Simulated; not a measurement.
# Li3ZrN2: from a guess to a relaxed structure

The task: take a trial cell of Li3ZrN2 to zero force and stress.

Method: DFT PBE, scalar-relativistic, plane waves, PAW.

### 1 The system as given

It takes space group P-4m2 (No. 115, tetragonal). Conventional cell: a = 3.329 Å, b = 3.329 Å, c = 5.537 Å, α = 90.00°, β = 90.00°, γ = 90.00°. Li (site symmetry -4m2) has 4 N at 2.23 Å and 4 Zr at 2.35 Å and 4 Li at 2.45 Å in its first shell of neighbours. Around Li (site symmetry 2mm) lie 5 N at 2.26 to 2.38 Å and 2 Li at 2.45 Å and 2 Zr at 2.45 Å. Around Zr (site symmetry -4m2) lie 4 N at 2.23 Å and 8 Li at 2.35 to 2.45 Å. Around N (site symmetry 2mm) lie 7 Li at 2.23 to 2.38 Å and 2 Zr at 2.23 Å.

Coordinates:

```
Li Zr N
1.0
     3.32893    0.00000    0.00000
     0.00000    3.32893    0.00000
     0.00000    0.00000    5.53747
Li Zr N
3 1 2
Direct
  0.00000 0.00000 0.00000
  0.50000 0.00000 0.67563
  0.00000 0.50000 0.32437
  0.50000 0.50000 0.00000
  0.50000 0.00000 0.26714
  0.00000 0.50000 0.73286
```

The cell is invented: species swapped into a database cell of Mn3CoAs2 (P-4m2, No. 115), with Li on the Mn sites, Zr on the Co sites and N on the As sites. The dimensions are guesses.

### 2 A first look at the guess

Contents of input.yaml:

```yaml
crystal:
  lattice:
    - [3.328933, 0.0, 0.0]
    - [0.0, 3.328933, 0.0]
    - [0.0, 0.0, 5.53746697]
  atoms:
    - { symbol: Li, position: [0.0, 0.0, 0.0] }
    - { symbol: Li, position: [0.5, 0.0, 0.67562503] }
    - { symbol: Li, position: [0.0, 0.5, 0.32437497] }
    - { symbol: Zr, position: [0.5, 0.5, 0.0] }
    - { symbol: "N", position: [0.5, 0.0, 0.26714101] }
    - { symbol: "N", position: [0.0, 0.5, 0.73285899] }
basis:
  ecutwfc: 420
kpoints:
  mp_grid: { grid: [6, 6, 4] }
hamiltonian:
  xc: pbe
scf:
  occupations: { method: gaussian, width: 0.1 }
  lower_state_search: "off"
output:
  forces: true
  stress: true
  eigenvalues: true
```

Run with:

```bash
$ dft run input.yaml --threads 1 --pin off --max-ram 2560MiB --backend cpu --events-out ev --progress --plain --runs-dir out
```

Log, shortened:

```text
[...]
SCF converged after 8 iterations
Free energy (F): -5565.956783 eV
[...]
E sigma→0 (E₀):  -5565.944429 eV
Entropy (-TS):   -0.024708 eV (-4.118 meV/atom)
Fermi energy:    9.642696 eV
[...]
--- Forces (eV/Å), atoms counted from 1 ---
  atom   1  Li     0.00000000     0.00000000     0.00000000
  atom   2  Li     0.00000000     0.00000000    -3.43992059
  atom   3  Li     0.00000000     0.00000000     3.43992059
  atom   4  Zr     0.00000000     0.00000000     0.00000000
  atom   5  N      0.00000000     0.00000000    -3.11698679
  atom   6  N     -0.00000000     0.00000000     3.11698679
[...]
--- Stress (GPa, compression-positive) ---
       17.908782       0.000000       0.000000
        0.000000      17.908782       0.000000
        0.000000       0.000000      -0.740789
  P = ⅓ Tr σ = 11.6923 GPa (116.923 kbar)
--- Band table (eV; the first three rows and the last of 30) ---
  k-point 0: bands = ["-39.2927", "-37.1312", "-36.6978", "-36.6954", "-17.4933", "-17.3570", "-17.3570", "-4.7123", "-3.8364", "4.4759", "5.6167", "6.2316", "6.2316", "7.4030", "7.4030", "9.9135", "10.0316", "11.9585", "11.9773", "14.5038", "14.5038", "16.8614"]
[...]
```

Run time: 11 s. Hardware: 1 thread of Intel Xeon at 2.50GHz (Skylake/Cascade Lake), shared host; peak memory 0.38 GiB.

From the probe: pressure 11.7 GPa, largest force 3.44 eV/Å, gap on this mesh none (metal). A guess like this is first relaxed loosely on the coarse mesh.

### 3 Rough relaxation on the coarse mesh

Edit input.yaml of step 2 so:

```diff
@@ -25 +25,6 @@
   eigenvalues: true
+relax:
+  adjacent_minimum: "off"
+  f_tol: 0.04
+  max_steps: 70
+  cell: { stress_tol: 0.4 }
```

Run with:

```bash
$ dft run input.yaml --threads 1 --pin off --max-ram 2560MiB --backend cpu --events-out ev --progress --plain --runs-dir out
```

Log:

```text
Warning: RAYON_NUM_THREADS=1 ignored (pool sized by the plan → 1); use --threads N
Engine: dft, x86_64-unknown-linux-gnu
Pseudopotentials: kind: paw
Pseudopotential: Li, paw, valence charge 3, recommended cutoff 420 eV (normal), Li.paw
Pseudopotential: Zr, paw, valence charge 12, recommended cutoff 420 eV (normal), Zr.paw
Pseudopotential: N, paw, valence charge 5, recommended cutoff 420 eV (normal), N.paw
Functional definition: PBE
  parameter kappa = 0.804
  parameter beta = 0.06672455060314922
  exchange = pbe_x(kappa = kappa, mu = beta*pi^2/3)
  correlation = pbe_c(beta = beta)
Crystal: 6 atoms, lattice volume = 61.365 Å³
Basis set: ecut = 420 eV, 1219 PW (Γ), exchange–correlation on 48×48×80 points (8 copies of the dense FFT grid, shifted against one another)
Bands: 22, of which v1, the nominal top of the filled ones, is band 16 counted from 1 (15 counted from 0)
Symmetry: 8 space group operations
Space group: P-4m2 (ITA 115), of the structure as read, at distance tolerance 3.9e-5 Å
k-points: 30 of 144 (time reversal used)
Non-local potential: Li, projectors of the file, l = 0: 3, l = 1: 2, l = 2: 1
Non-local potential: Zr, projectors of the file, l = 0: 3, l = 1: 2, l = 2: 2, l = 3: 2
Non-local potential: N, projectors of the file, l = 0: 2, l = 1: 2, l = 2: 1
PAW form: soft (Blöchl's): semilocal exchange-correlation on the pseudo side does not see the compensation charge
PAW one-centre angular grid: Li, 110 points (default); XC on 64 Gauss nodes
PAW one-centre angular grid: Zr, 590 points (default); XC on 64 Gauss nodes
PAW one-centre angular grid: N, 110 points (default); XC on 64 Gauss nodes
Initial density: superposition of atomic densities (neutral atoms: chi_scale 0, normalization atom), corrected by the library's trained network
Initial wavefunctions: pseudopotential atomic-orbital guess
Functional: x = pbe(κ = 0.804, μ = 0.2195149727645171), c = pbe(β = 0.06672455060314922)
SCF iter   1: F=—  HF=-5566.002356 eV  |F-HF|=—  |Δ(HF+E_count)|=         —  Δρ=1.63e-2  dr2=3.04e-1  ethr=1.77e-3  ⟨swp⟩=5.6  Hψ=3235  notcnv=0
preconditioner: auto → Kerker (q_TF=auto, 2.435 Å⁻¹)  [metal: Δε(μ)=0.038 eV  Ē_g=9.016 eV  σ=0.100 eV  W_gap=0.21  n_scr=16 (ndim 8)  ℏωp=19.5 eV  f_vac=0.000  D(μ)=4.46/eV (n_scr^D=46)]
SCF iter   2: F=—  HF=-5565.969864 eV  |F-HF|=—  |Δ(HF+E_count)|=   3.25e-2  Δρ=8.06e-3  dr2=8.35e-2  ethr=9.82e-4  ⟨swp⟩=1.0  Hψ=900  notcnv=0
SCF iter   3: F=—  HF=-5565.956955 eV  |F-HF|=—  |Δ(HF+E_count)|=   1.29e-2  Δρ=1.44e-3  dr2=2.00e-3  ethr=2.69e-4  ⟨swp⟩=1.2  Hψ=638  notcnv=0  defer=2
SCF iter   4: F=—  HF=-5565.956712 eV  |F-HF|=—  |Δ(HF+E_count)|=   2.43e-4  Δρ=3.33e-4  dr2=1.11e-4  ethr=6.47e-6  ⟨swp⟩=2.7  Hψ=1003  notcnv=0  defer=2
SCF iter   5: F=—  HF=-5565.956716 eV  |F-HF|=—  |Δ(HF+E_count)|=   4.04e-6  Δρ=1.00e-4  dr2=1.66e-5  ethr=3.58e-7  ⟨swp⟩=2.1  Hψ=825  notcnv=0  defer=2
SCF iter   6: F=—  HF=-5565.956783 eV  |F-HF|=—  |Δ(HF+E_count)|=   6.74e-5  Δρ=3.36e-5  dr2=1.57e-6  ethr=5.34e-8  ⟨swp⟩=2.0  Hψ=940  notcnv=0  defer=4
SCF iter   7: F=—  HF=-5565.956783 eV  |F-HF|=—  |Δ(HF+E_count)|=   1.68e-7  Δρ=9.10e-6  dr2=1.31e-7  ethr=5.07e-9  ⟨swp⟩=2.0  Hψ=830  notcnv=0  defer=4
SCF iter   8: F=-5565.956783 eV  HF=-5565.956783 eV  |F-HF|=3.61e-10  |Δ(HF+E_count)|=   2.03e-8  Δρ=2.57e-6  dr2=5.29e-9  ethr=3.23e-10  ⟨swp⟩=8.4  Hψ=2434  notcnv=0
the search or the solves at the SCF's close seem to have found levels that the self-consistency loop had missed (the run counts 1). By its estimate they hold under 1e-12 electrons; where the run keeps them, the occupations were computed again with them
SCF 1 converged in 8 iterations: F = -5565.956783 eV  dr2 = 5.29e-9
relax step   1: F+E_penalty+E_count = -5565.95678322 eV  Δ(F+E_penalty+E_count) = +0.000e0 eV  max|allowed force component| = 3.440e0 eV/Å  Δτ_max = 0.0000 Å  P = +11.692 GPa  Ω = 61.365 Å³  (8 SCF iters, dr2 threshold 1.00e-7 eV, accepted)
Crystal: 6 atoms, lattice volume = 64.554 Å³
Basis set: ecut = 420 eV, 1279 PW (Γ), exchange–correlation on 48×48×80 points (8 copies of the dense FFT grid, shifted against one another)
Initial density: handed on by an earlier stage of this run
Initial wavefunctions: those handed on with the density
iter 1 solved again at ethr=2.54e-3 eV; its pass at ethr=3.10e-3 eV (dr2=7.89e-1 eV) is discarded
SCF iter   1: F=—  HF=-5568.136989 eV  |F-HF|=—  |Δ(HF+E_count)|=         —  Δρ=2.38e-2  dr2=7.90e-1  ethr=2.54e-3  ⟨swp⟩=1.0  Hψ=3530  notcnv=0
preconditioner: auto → Kerker (q_TF=auto, 2.414 Å⁻¹)  [metal: Δε(μ)=0.063 eV  Ē_g=9.459 eV  σ=0.100 eV  W_gap=0.32  n_scr=16 (ndim 8)  ℏωp=19.1 eV  f_vac=0.000  D(μ)=1.26/eV (n_scr^D=6)]
SCF iter   2: F=—  HF=-5568.024658 eV  |F-HF|=—  |Δ(HF+E_count)|=   1.12e-1  Δρ=9.90e-3  dr2=1.41e-1  ethr=2.54e-3  ⟨swp⟩=2.0  Hψ=948  notcnv=0
SCF iter   3: F=—  HF=-5568.004981 eV  |F-HF|=—  |Δ(HF+E_count)|=   1.97e-2  Δρ=5.66e-3  dr2=6.14e-2  ethr=4.55e-4  ⟨swp⟩=1.0  Hψ=748  notcnv=0
SCF iter   4: F=—  HF=-5567.987837 eV  |F-HF|=—  |Δ(HF+E_count)|=   1.71e-2  Δρ=1.50e-3  dr2=3.01e-3  ethr=1.98e-4  ⟨swp⟩=2.0  Hψ=1002  notcnv=0
SCF iter   5: F=—  HF=-5567.987477 eV  |F-HF|=—  |Δ(HF+E_count)|=   3.59e-4  Δρ=3.71e-4  dr2=9.03e-5  ethr=9.71e-6  ⟨swp⟩=2.0  Hψ=847  notcnv=0
SCF iter   6: F=—  HF=-5567.987430 eV  |F-HF|=—  |Δ(HF+E_count)|=   4.71e-5  Δρ=1.00e-4  dr2=7.02e-6  ethr=2.91e-7  ⟨swp⟩=2.0  Hψ=844  notcnv=0  defer=4
SCF iter   7: F=-5567.987441 eV  HF=-5567.987440 eV  |F-HF|=4.86e-7  |Δ(HF+E_count)|=   1.02e-5  Δρ=2.31e-5  dr2=3.28e-7  ethr=1.94e-9  ⟨swp⟩=5.2  Hψ=3005  notcnv=0
SCF 2 converged in 7 iterations: F = -5567.987441 eV  dr2 = 3.28e-7
relax step   2: F+E_penalty+E_count = -5567.98744072 eV  Δ(F+E_penalty+E_count) = -2.031e0 eV  max|allowed force component| = 1.886e0 eV/Å  Δτ_max = 0.1948 Å  P = +8.412 GPa  Ω = 64.554 Å³  energy of the carried Pulay correction = -5.550e-3 eV  (7 SCF iters, dr2 threshold 6.00e-7 eV, accepted)
Crystal: 6 atoms, lattice volume = 68.662 Å³
Basis set: ecut = 420 eV, 1303 PW (Γ), exchange–correlation on 48×48×80 points (8 copies of the dense FFT grid, shifted against one another)
iter 1 solved again at ethr=1.24e-3 eV; its pass at ethr=3.10e-3 eV (dr2=3.84e-1 eV) is discarded
SCF iter   1: F=—  HF=-5569.022809 eV  |F-HF|=—  |Δ(HF+E_count)|=         —  Δρ=1.57e-2  dr2=3.85e-1  ethr=1.24e-3  ⟨swp⟩=1.0  Hψ=3694  notcnv=0
preconditioner: auto → none  [insulator: Δε(μ)=0.118 eV  Ē_g=9.244 eV  σ=0.100 eV  W_gap=0.58  n_scr=16 (ndim 8)  ℏωp=18.5 eV  f_vac=0.000  D(μ)=1.08/eV (n_scr^D=2)  ε∞_Penn≈5.0]
SCF iter   2: F=—  HF=-5568.937049 eV  |F-HF|=—  |Δ(HF+E_count)|=   8.58e-2  Δρ=4.61e-3  dr2=1.11e-2  ethr=1.24e-3  ⟨swp⟩=2.0  Hψ=1020  notcnv=0
SCF iter   3: F=—  HF=-5568.937272 eV  |F-HF|=—  |Δ(HF+E_count)|=   2.23e-4  Δρ=2.15e-3  dr2=1.60e-3  ethr=3.60e-5  ⟨swp⟩=2.3  Hψ=926  notcnv=0
SCF iter   4: F=—  HF=-5568.937981 eV  |F-HF|=—  |Δ(HF+E_count)|=   7.09e-4  Δρ=3.96e-4  dr2=3.40e-5  ethr=5.15e-6  ⟨swp⟩=2.4  Hψ=965  notcnv=0
SCF iter   5: F=—  HF=-5568.937890 eV  |F-HF|=—  |Δ(HF+E_count)|=   9.07e-5  Δρ=4.82e-5  dr2=1.03e-6  ethr=1.10e-7  ⟨swp⟩=2.0  Hψ=1077  notcnv=0
SCF iter   6: F=-5568.937891 eV  HF=-5568.937891 eV  |F-HF|=2.74e-9  |Δ(HF+E_count)|=   8.79e-7  Δρ=7.96e-6  dr2=2.77e-8  ethr=1.94e-9  ⟨swp⟩=5.7  Hψ=2861  notcnv=0
SCF 3 converged in 6 iterations: F = -5568.937891 eV  dr2 = 2.77e-8
relax step   3: F+E_penalty+E_count = -5568.93789097 eV  Δ(F+E_penalty+E_count) = -9.505e-1 eV  max|allowed force component| = 9.501e-1 eV/Å  Δτ_max = 0.1950 Å  P = +4.673 GPa  Ω = 68.662 Å³  energy of the carried Pulay correction = -1.230e-2 eV  (6 SCF iters, dr2 threshold 6.00e-7 eV, accepted)
[... from here on, the SCF cycles and remarks between the steps are left out ...]
relax step   4: F+E_penalty+E_count = -5569.24226477 eV  Δ(F+E_penalty+E_count) = -3.044e-1 eV  max|allowed force component| = 4.563e-1 eV/Å  Δτ_max = 0.1468 Å  P = +2.064 GPa  Ω = 71.032 Å³  energy of the carried Pulay correction = -1.600e-2 eV  (6 SCF iters, dr2 threshold 6.00e-7 eV, accepted)
relax step   5: F+E_penalty+E_count = -5569.32401289 eV  Δ(F+E_penalty+E_count) = -8.175e-2 eV  max|allowed force component| = 2.150e-1 eV/Å  Δτ_max = 0.1030 Å  P = -1.256 GPa  Ω = 74.675 Å³  energy of the carried Pulay correction = -2.145e-2 eV  (7 SCF iters, dr2 threshold 6.00e-7 eV, accepted)
relax step   6: F+E_penalty+E_count = -5569.37304454 eV  Δ(F+E_penalty+E_count) = -4.903e-2 eV  max|allowed force component| = 3.710e-1 eV/Å  Δτ_max = 0.0738 Å  P = -0.438 GPa  Ω = 75.758 Å³  energy of the carried Pulay correction = -2.301e-2 eV  (7 SCF iters, dr2 threshold 6.00e-7 eV, accepted)
relax step   7: F+E_penalty+E_count = -5569.47336469 eV  Δ(F+E_penalty+E_count) = -1.003e-1 eV  max|allowed force component| = 1.128e0 eV/Å  Δτ_max = 0.0912 Å  P = -1.562 GPa  Ω = 77.893 Å³  energy of the carried Pulay correction = -2.602e-2 eV  (7 SCF iters, dr2 threshold 6.00e-7 eV, accepted)
relax step   8: F+E_penalty+E_count = -5569.60125165 eV  Δ(F+E_penalty+E_count) = -1.279e-1 eV  max|allowed force component| = 9.999e-1 eV/Å  Δτ_max = 0.1035 Å  P = -3.614 GPa  Ω = 80.312 Å³  energy of the carried Pulay correction = -2.933e-2 eV  (6 SCF iters, dr2 threshold 6.00e-7 eV, accepted)
relax step   9: F+E_penalty+E_count = -5569.68109967 eV  Δ(F+E_penalty+E_count) = -7.985e-2 eV  max|allowed force component| = 1.174e-1 eV/Å  Δτ_max = 0.0813 Å  P = -1.926 GPa  Ω = 79.946 Å³  energy of the carried Pulay correction = -2.884e-2 eV  (7 SCF iters, dr2 threshold 6.00e-7 eV, accepted)
relax step  10: F+E_penalty+E_count = -5569.69101695 eV  Δ(F+E_penalty+E_count) = -9.917e-3 eV  max|allowed force component| = 9.943e-3 eV/Å  Δτ_max = 0.0089 Å  P = -0.013 GPa  Ω = 78.944 Å³  energy of the carried Pulay correction = -2.747e-2 eV  (6 SCF iters, dr2 threshold 6.00e-7 eV, accepted)
relax step  11: F+E_penalty+E_count = -5569.95159494 eV  Δ(F+E_penalty+E_count) = -2.606e-1 eV  max|allowed force component| = 4.712e-2 eV/Å  Δτ_max = 0.0000 Å  P = +2.989 GPa  Ω = 78.944 Å³  stress off target by 4.21e0 GPa  SCF on the basis re-selected at this cell (its energy is not comparable with the rows above)  (7 SCF iters)
relax step  12: F+E_penalty+E_count = -5570.00519730 eV  Δ(F+E_penalty+E_count) = -5.360e-2 eV  max|allowed force component| = 7.943e-2 eV/Å  Δτ_max = 0.0827 Å  P = +0.209 GPa  Ω = 80.673 Å³  energy of the carried Pulay correction = -2.877e-3 eV  (6 SCF iters, dr2 threshold 6.00e-7 eV, accepted)
relax step  13: F+E_penalty+E_count = -5570.00868665 eV  Δ(F+E_penalty+E_count) = -3.489e-3 eV  max|allowed force component| = 4.487e-2 eV/Å  Δτ_max = 0.0260 Å  P = -0.002 GPa  Ω = 80.245 Å³  energy of the carried Pulay correction = -2.160e-3 eV  (6 SCF iters, dr2 threshold 3.94e-7 eV, accepted)
relax step  14: F+E_penalty+E_count = -5570.01043358 eV  Δ(F+E_penalty+E_count) = -1.747e-3 eV  max|allowed force component| = 2.155e-2 eV/Å  Δτ_max = 0.0243 Å  P = -0.064 GPa  Ω = 79.772 Å³  energy of the carried Pulay correction = -1.399e-3 eV  (6 SCF iters, dr2 threshold 1.26e-7 eV, accepted)
Basis set: ecut = 420 eV, 1561 PW (Γ), exchange–correlation on 60×60×72 points (8 copies of the dense FFT grid, shifted against one another)
iter 1 solved again at ethr=4.50e-8 eV; its pass at ethr=3.10e-3 eV (dr2=1.40e-5 eV) is discarded
SCF iter   1: F=—  HF=-5570.015267 eV  |F-HF|=—  |Δ(HF+E_count)|=         —  Δρ=2.95e-4  dr2=6.91e-6  ethr=4.50e-8  ⟨swp⟩=3.0  Hψ=4632  notcnv=0
preconditioner: auto → Resta (q_TF=auto, 2.331 Å⁻¹)  ε∞=5.0  [insulator: Δε(μ)=0.169 eV  Ē_g=8.589 eV  σ=0.100 eV  W_gap=0.67  n_scr=18 (ndim 8)  ℏωp=17.1 eV  f_vac=0.000  D(μ)=1.43/eV (n_scr^D=6)  ε∞_Penn≈5.0]
SCF iter   2: F=—  HF=-5570.015478 eV  |F-HF|=—  |Δ(HF+E_count)|=   2.11e-4  Δρ=1.51e-4  dr2=1.45e-6  ethr=2.23e-8  ⟨swp⟩=2.1  Hψ=917  notcnv=0
SCF iter   3: F=—  HF=-5570.015535 eV  |F-HF|=—  |Δ(HF+E_count)|=   5.64e-5  Δρ=1.39e-5  dr2=2.20e-8  ethr=4.69e-9  ⟨swp⟩=2.0  Hψ=917  notcnv=0
iter 4 did not close the SCF: its close was put off for the readings that it lacked (scf_convergence_deferred on its scf_iter line)
SCF iter   4: F=-5570.015535 eV  HF=-5570.015535 eV  |F-HF|=1.11e-9  |Δ(HF+E_count)|=   3.10e-7  Δρ=9.49e-7  dr2=4.44e-10  ethr=7.10e-11  ⟨swp⟩=2.0  Hψ=917  notcnv=0
iter 5 did not close the SCF: its close was put off for the readings that it lacked (scf_convergence_deferred on its scf_iter line)
SCF iter   5: F=-5570.015535 eV  HF=-5570.015535 eV  |F-HF|=1.55e-11  |Δ(HF+E_count)|=   1.18e-9  Δρ=2.06e-7  dr2=5.41e-11  ethr=1.43e-12  ⟨swp⟩=2.4  Hψ=998  notcnv=0
SCF iter   6: F=-5570.015535 eV  HF=-5570.015535 eV  |F-HF|=1.82e-12  |Δ(HF+E_count)|=  1.91e-11  Δρ=5.52e-8  dr2=4.41e-12  ethr=1.00e-12  ⟨swp⟩=1.9  Hψ=1584  notcnv=0
SCF 15 converged in 6 iterations: F = -5570.015535 eV  dr2 = 4.41e-12
relax step  15: F+E_penalty+E_count = -5570.01553516 eV  Δ(F+E_penalty+E_count) = -5.102e-3 eV  max|allowed force component| = 2.367e-2 eV/Å  Δτ_max = 0.0000 Å  P = -0.010 GPa  Ω = 79.772 Å³  stress off target by 1.26e-1 GPa  SCF on the basis re-selected at this cell (its energy is not comparable with the rows above)  (6 SCF iters)
basis re-selected at this cell: Δ(F+E_penalty+E_count) = -5.102e-3 eV, ΔP = +0.054 GPa vs the last step (what re-selecting the basis moved, of the pressure what is left beyond the Pulay correction that the steps carried, after the strain that the cell walked since its last selection, with what the two solves' SCF thresholds leave and, on support functions, any second-order correction that the steps lacked; it is no measure of the basis error at this ecutwfc). The dense FFT grid was sized anew with the basis: this SCF ran on 30×30×36 points, the steps before it on 27×27×36, so part of this shift can come from that change (see relax.cell in the input reference). This SCF's stress stands 1.26e-1 GPa from its target on what of the cell is left free (relax.cell.stress_tol is 4.00e-1 GPa) and its largest allowed force component is 2.37e-2 eV/Å (relax.f_tol is 4.00e-2 eV/Å): within both
SCF converged after 6 iterations
Free energy (F): -5570.015535 eV
Harris-Foulkes:  -5570.015535 eV  (|F-HF|=1.82e-12)
Internal energy: -5570.008399 eV  (E = F + TS)
E sigma→0 (E₀):  -5570.011967 eV
Entropy (-TS):   -0.007136 eV (-1.189 meV/atom)
Fermi energy:    6.747415 eV
--- Per-component energies (eV) ---
  E_band       = -412.626720
  E_kinetic    = 660.378476
  E_local      = -1879.530911  (includes V_loc(G=0)·N_el)
  E_nonlocal   = 70.110083
  E_hartree    = 639.092299
  E_xc         = -315.423938
  E_vxc        = -386.914181  (∫ρ·V_xc dr)
  E_paw        = -3270.237935  (= ΣΔE_a)
  E_vpaw       = -154.854985  (= ΣTr[D̂ρ^β])
  E_aug_tail   = 0.000223  (compensation charges beyond the density's cutoff)
  E_ewald      = -1474.396696
  E_smearing   = -0.007136  (= −TS)
  E_closure    = 0.000000  (closes the sum)
  Σ components = -5570.015535   (vs F -5570.015535, Δ=0.00e0)
--- Forces (eV/Å), atoms counted from 1 ---
  atom   1  Li     0.00000000    -0.00000000    -0.00000000
  atom   2  Li     0.00000000    -0.00000000     0.00346609
  atom   3  Li     0.00000000     0.00000000    -0.00346609
  atom   4  Zr    -0.00000000     0.00000000     0.00000000
  atom   5  N      0.00000000    -0.00000000    -0.02367025
  atom   6  N      0.00000000    -0.00000000     0.02367025
  max |Σ_I F_I| component: 6.00e-16 eV/Å
--- Stress (GPa, compression-positive) ---
        0.048796      -0.000000       0.000000
       -0.000000       0.048796      -0.000000
        0.000000      -0.000000      -0.126441
  P = ⅓ Tr σ = -0.0096 GPa (-0.096 kbar)
--- Band table (eV; the first three rows and the last of 30) ---
  k-point 0: bands = ["-41.7610", "-39.5526", "-39.5297", "-38.1919", "-19.9380", "-19.9035", "-19.9035", "-7.0311", "-6.4994", "3.1419", "3.2834", "4.0767", "4.0767", "4.4730", "4.4730", "5.8330", "8.6742", "10.2423", "10.5902", "10.5902", "11.5424", "12.2183"]
  k-point 1: bands = ["-41.7608", "-39.5528", "-39.5296", "-38.1919", "-19.9408", "-19.9032", "-19.9032", "-7.0264", "-6.5175", "2.6947", "3.7716", "4.0949", "4.0949", "4.4089", "4.4089", "6.5259", "8.6944", "10.0820", "10.4647", "10.4647", "11.3732", "12.5383"]
  k-point 2: bands = ["-41.7606", "-39.5530", "-39.5296", "-38.1919", "-19.9436", "-19.9029", "-19.9029", "-7.0213", "-6.5359", "2.5033", "4.0085", "4.1143", "4.1143", "4.3461", "4.3461", "8.2670", "8.3733", "8.7148", "10.3717", "10.3717", "11.9653", "12.0773"]
  k-point 29: bands = ["-41.7533", "-39.5410", "-39.5410", "-38.1920", "-20.0462", "-20.0462", "-19.9247", "-5.8829", "-5.8829", "2.2984", "2.9217", "3.1267", "3.8268", "3.8268", "4.6365", "6.9967", "8.5505", "8.7937", "8.7937", "9.0202", "12.3340", "13.4906"]
--- Relaxed structure (13 steps of the walk, 13 accepted, 2 SCFs on fresh bases) ---
  F+E_penalty+E_count = -5570.01553516 eV   max|allowed force component| = 2.367e-2 eV/Å   (the final SCF, on the basis selected at the relaxed cell)
  cell:  # Å, volume = 79.7724 Å³
    - [4.078121177238211, -8.127215804239388e-35, -1.9749134404301713e-32]
    - [-8.127215804239388e-35, 4.078121177238211, 0.0]
    - [-3.285142099583e-32, 0.0, 4.796587177368666]
  atoms:
    - { symbol: Li, position: [1.855103250335145e-33, 4.1012822298611684e-84, -1.0442340546528546e-19] }
    - { symbol: Li, position: [0.5, 8.296987304201553e-68, 0.5168264436199745] }
    - { symbol: Li, position: [-4.332591908542822e-33, 0.5, 0.48317355638002546] }
    - { symbol: Zr, position: [0.5, 0.5, -1.0442340546528547e-19] }
    - { symbol: N, position: [0.5, 2.0222365276965664e-68, 0.12596684488580165] }
    - { symbol: N, position: [7.322331931254641e-33, 0.5, 0.8740331551141983] }
```

Run time: 2.6 min. Hardware: 1 thread of Intel Xeon at 2.50GHz (Skylake/Cascade Lake), shared host; peak memory 0.41 GiB.

Step by step:

| step | E - E(step 1) (eV/cell) | largest force component (eV/Å) | pressure (GPa) | volume (Å³) |
| --- | --- | --- | --- | --- |
| 1 | 0.0000 | 3.4399 | 11.69 | 61.37 |
| 2 | -2.0307 | 1.8858 | 8.41 | 64.55 |
| 3 | -2.9811 | 0.9501 | 4.67 | 68.66 |
| 4 | -3.2855 | 0.4563 | 2.06 | 71.03 |
| 5 | -3.3672 | 0.2150 | -1.26 | 74.67 |
| 6 | -3.4163 | 0.3710 | -0.44 | 75.76 |
| 7 | -3.5166 | 1.1281 | -1.56 | 77.89 |
| 8 | -3.6445 | 0.9999 | -3.61 | 80.31 |
| 9 | -3.7243 | 0.1174 | -1.93 | 79.95 |
| 10 | -3.7342 | 0.0099 | -0.01 | 78.94 |
| 11 | -3.9948 | 0.0471 | 2.99 | 78.94 |
| 12 | -4.0484 | 0.0794 | 0.21 | 80.67 |
| 13 | -4.0519 | 0.0449 | 0.00 | 80.25 |
| 14 | -4.0537 | 0.0215 | -0.06 | 79.77 |
| 15 | -4.0588 | 0.0237 | -0.01 | 79.77 |

Step 1 is the start. Steps 11, 15 each repeat the geometry before them on a plane-wave basis chosen anew, so the energy can jump there without any move.

|  | before | after | change |
| --- | --- | --- | --- |
| a (Å) | 3.329 | 4.078 | +22.5 % |
| b (Å) | 3.329 | 4.078 | +22.5 % |
| c (Å) | 5.537 | 4.797 | -13.4 % |
| volume (Å³/atom) | 10.23 | 13.30 | +30.0 % |
| shortest distance (Å) | 2.227 | 1.875 | -15.8 % |
| space group (0.01 Å) | P-4m2 | P-4m2 | same |

The run keeps the 8 symmetry operations of the start, so it could not have lowered the symmetry.

[end of part 1 of 3]
